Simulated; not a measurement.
**MgO: a trial structure relaxed**

Where does MgO go from the start given, structure listed in a database for this formula (R-3m, No. 166)?

Method: DFT r2SCAN, scalar-relativistic, plane waves, PAW.

1 further run of the same task is left out (set aside as unsound or not needed).

**1. The structure to begin with**

The structure is trigonal, space group R-3m (No. 166). The conventional cell has a = 2.995 Å, b = 2.995 Å, c = 59.947 Å, α = 90.00°, β = 90.00°, γ = 120.00°. Mg (site symmetry 3m) has 6 O at 2.17 Å as nearest neighbours. Mg (site symmetry 3m) has 6 O at 2.12 Å as nearest neighbours. Mg (site symmetry -3m) has 6 O at 2.12 Å as nearest neighbours. Around O (site symmetry 3m) lie 6 Mg at 2.12 Å. O (site symmetry 3m) is surrounded by 6 Mg at 2.12 to 2.17 Å. Only part of the 9 independent sites is listed.

Coordinates:

```cif
data_structure
_symmetry_space_group_name_H-M 'P 1'
_symmetry_Int_Tables_number 1
_cell_length_a 20.0569
_cell_length_b 20.0569
_cell_length_c 20.0569
_cell_angle_alpha 8.563
_cell_angle_beta 8.563
_cell_angle_gamma 8.563
_cell_volume 155.22
loop_
_atom_site_label
_atom_site_type_symbol
_atom_site_fract_x
_atom_site_fract_y
_atom_site_fract_z
_atom_site_occupancy
Mg1 Mg 0.37561 0.37561 0.37561 1
Mg2 Mg 0.62439 0.62439 0.62439 1
Mg3 Mg 0.79227 0.79227 0.79227 1
Mg4 Mg 0.20773 0.20773 0.20773 1
Mg5 Mg 0.91544 0.91544 0.91544 1
Mg6 Mg 0.08456 0.08456 0.08456 1
Mg7 Mg 0.50000 0.50000 0.50000 1
Mg8 Mg 0.00000 0.00000 0.00000 1
O1 O 0.14613 0.14613 0.14613 1
O2 O 0.85386 0.85386 0.85386 1
O3 O 0.43842 0.43842 0.43842 1
O4 O 0.56158 0.56158 0.56158 1
O5 O 0.31288 0.31288 0.31288 1
O6 O 0.68712 0.68712 0.68712 1
O7 O 0.26924 0.26924 0.26924 1
O8 O 0.73076 0.73076 0.73076 1
```

**2. A first look at the start**

input.yaml reads:

```yaml
crystal:
  lattice:
    - [1.4974545975, 0.864555815, 19.9822138309]
    - [-1.4974545975, 0.864555815, 19.9822138309]
    - [0.0, -1.72911163, 19.9822138309]
  atoms:
    - { symbol: Mg, position: [0.375606, 0.375606, 0.375606] }
    - { symbol: Mg, position: [0.624394, 0.624394, 0.624394] }
    - { symbol: Mg, position: [0.792271, 0.792271, 0.792271] }
    - { symbol: Mg, position: [0.207729, 0.207729, 0.207729] }
    - { symbol: Mg, position: [0.91544, 0.91544, 0.91544] }
    - { symbol: Mg, position: [0.08456, 0.08456, 0.08456] }
    - { symbol: Mg, position: [0.5, 0.5, 0.5] }
    - { symbol: Mg, position: [0.0, 0.0, 0.0] }
    - { symbol: O, position: [0.146135, 0.146135, 0.146135] }
    - { symbol: O, position: [0.853865, 0.853865, 0.853865] }
    - { symbol: O, position: [0.438417, 0.438417, 0.438417] }
    - { symbol: O, position: [0.561583, 0.561583, 0.561583] }
    - { symbol: O, position: [0.312875, 0.312875, 0.312875] }
    - { symbol: O, position: [0.687125, 0.687125, 0.687125] }
    - { symbol: O, position: [0.269236, 0.269236, 0.269236] }
    - { symbol: O, position: [0.730764, 0.730764, 0.730764] }
basis:
  ecutwfc: 500
kpoints:
  mp_grid: { grid: [6, 6, 6] }
hamiltonian:
  xc: r2scan
scf:
  occupations: { method: gaussian, width: 0.1 }
  lower_state_search: "off"
output:
  forces: true
  stress: true
  eigenvalues: true
```

Started as:

```console
$ dft run input.yaml --threads 1 --pin off --max-ram 3072MiB --backend cpu --events-out ev --progress --plain --runs-dir out
```

Standard output, cut to the lines that bear on the results:

```text
Warning: RAYON_NUM_THREADS=1 ignored (pool sized by the plan → 1); use --threads N
[...]
Pseudopotentials: kind: paw
Pseudopotential: Mg, paw, valence charge 10, recommended cutoff 500 eV (meta_gga), Mg.paw
Pseudopotential: O, paw, valence charge 6, recommended cutoff 500 eV (meta_gga), O.paw
Functional definition: r2SCAN
[...]
Crystal: 16 atoms, lattice volume = 155.218 Å³
Basis set: ecut = 500 eV, 3991 PW (Γ), FFT grids on a1−a3, a2−a3, a3, exchange–correlation on 96×96×600 points (64 copies of the dense FFT grid, shifted against one another)
Bands: 80, of which v1, the nominal top of the filled ones, is band 64 counted from 1 (63 counted from 0)
Symmetry: 12 space group operations
[...]
E sigma→0 (E₀):  -19985.526571 eV
Fermi energy:    9.751110 eV
[...]
--- Forces (eV/Å), atoms counted from 1 ---
  atom   1  Mg     0.00000000    -0.00000000     0.00492677
  atom   2  Mg     0.00000000     0.00000000    -0.00492677
  atom   3  Mg     0.00000000     0.00000000     0.00570006
  atom   4  Mg     0.00000000    -0.00000000    -0.00570006
  atom   5  Mg     0.00000000     0.00000000    -0.00943048
  atom   6  Mg     0.00000000    -0.00000000     0.00943048
  atom   7  Mg     0.00000000     0.00000000    -0.00000000
  atom   8  Mg     0.00000000     0.00000000     0.00000000
[...]
--- Stress (GPa, compression-positive) ---
       -5.206306       0.000000       0.000000
        0.000000      -5.206306      -0.000000
        0.000000      -0.000000      -5.537193
  P = ⅓ Tr σ = -5.3166 GPa (-53.166 kbar)
--- Band table (eV; the first three rows and the last of 32) ---
[...]
```

Run time: 19 s. Hardware: 1 thread of Intel Xeon 6975P-C (Granite Rapids), shared host; peak memory 0.96 GiB.

From the probe: pressure -5.3 GPa, largest force 0.02 eV/Å, gap on this mesh 4.70 eV. Stress or forces are large, so a loose relaxation on a coarse mesh comes first.

(Continued in part 2 of 3.)
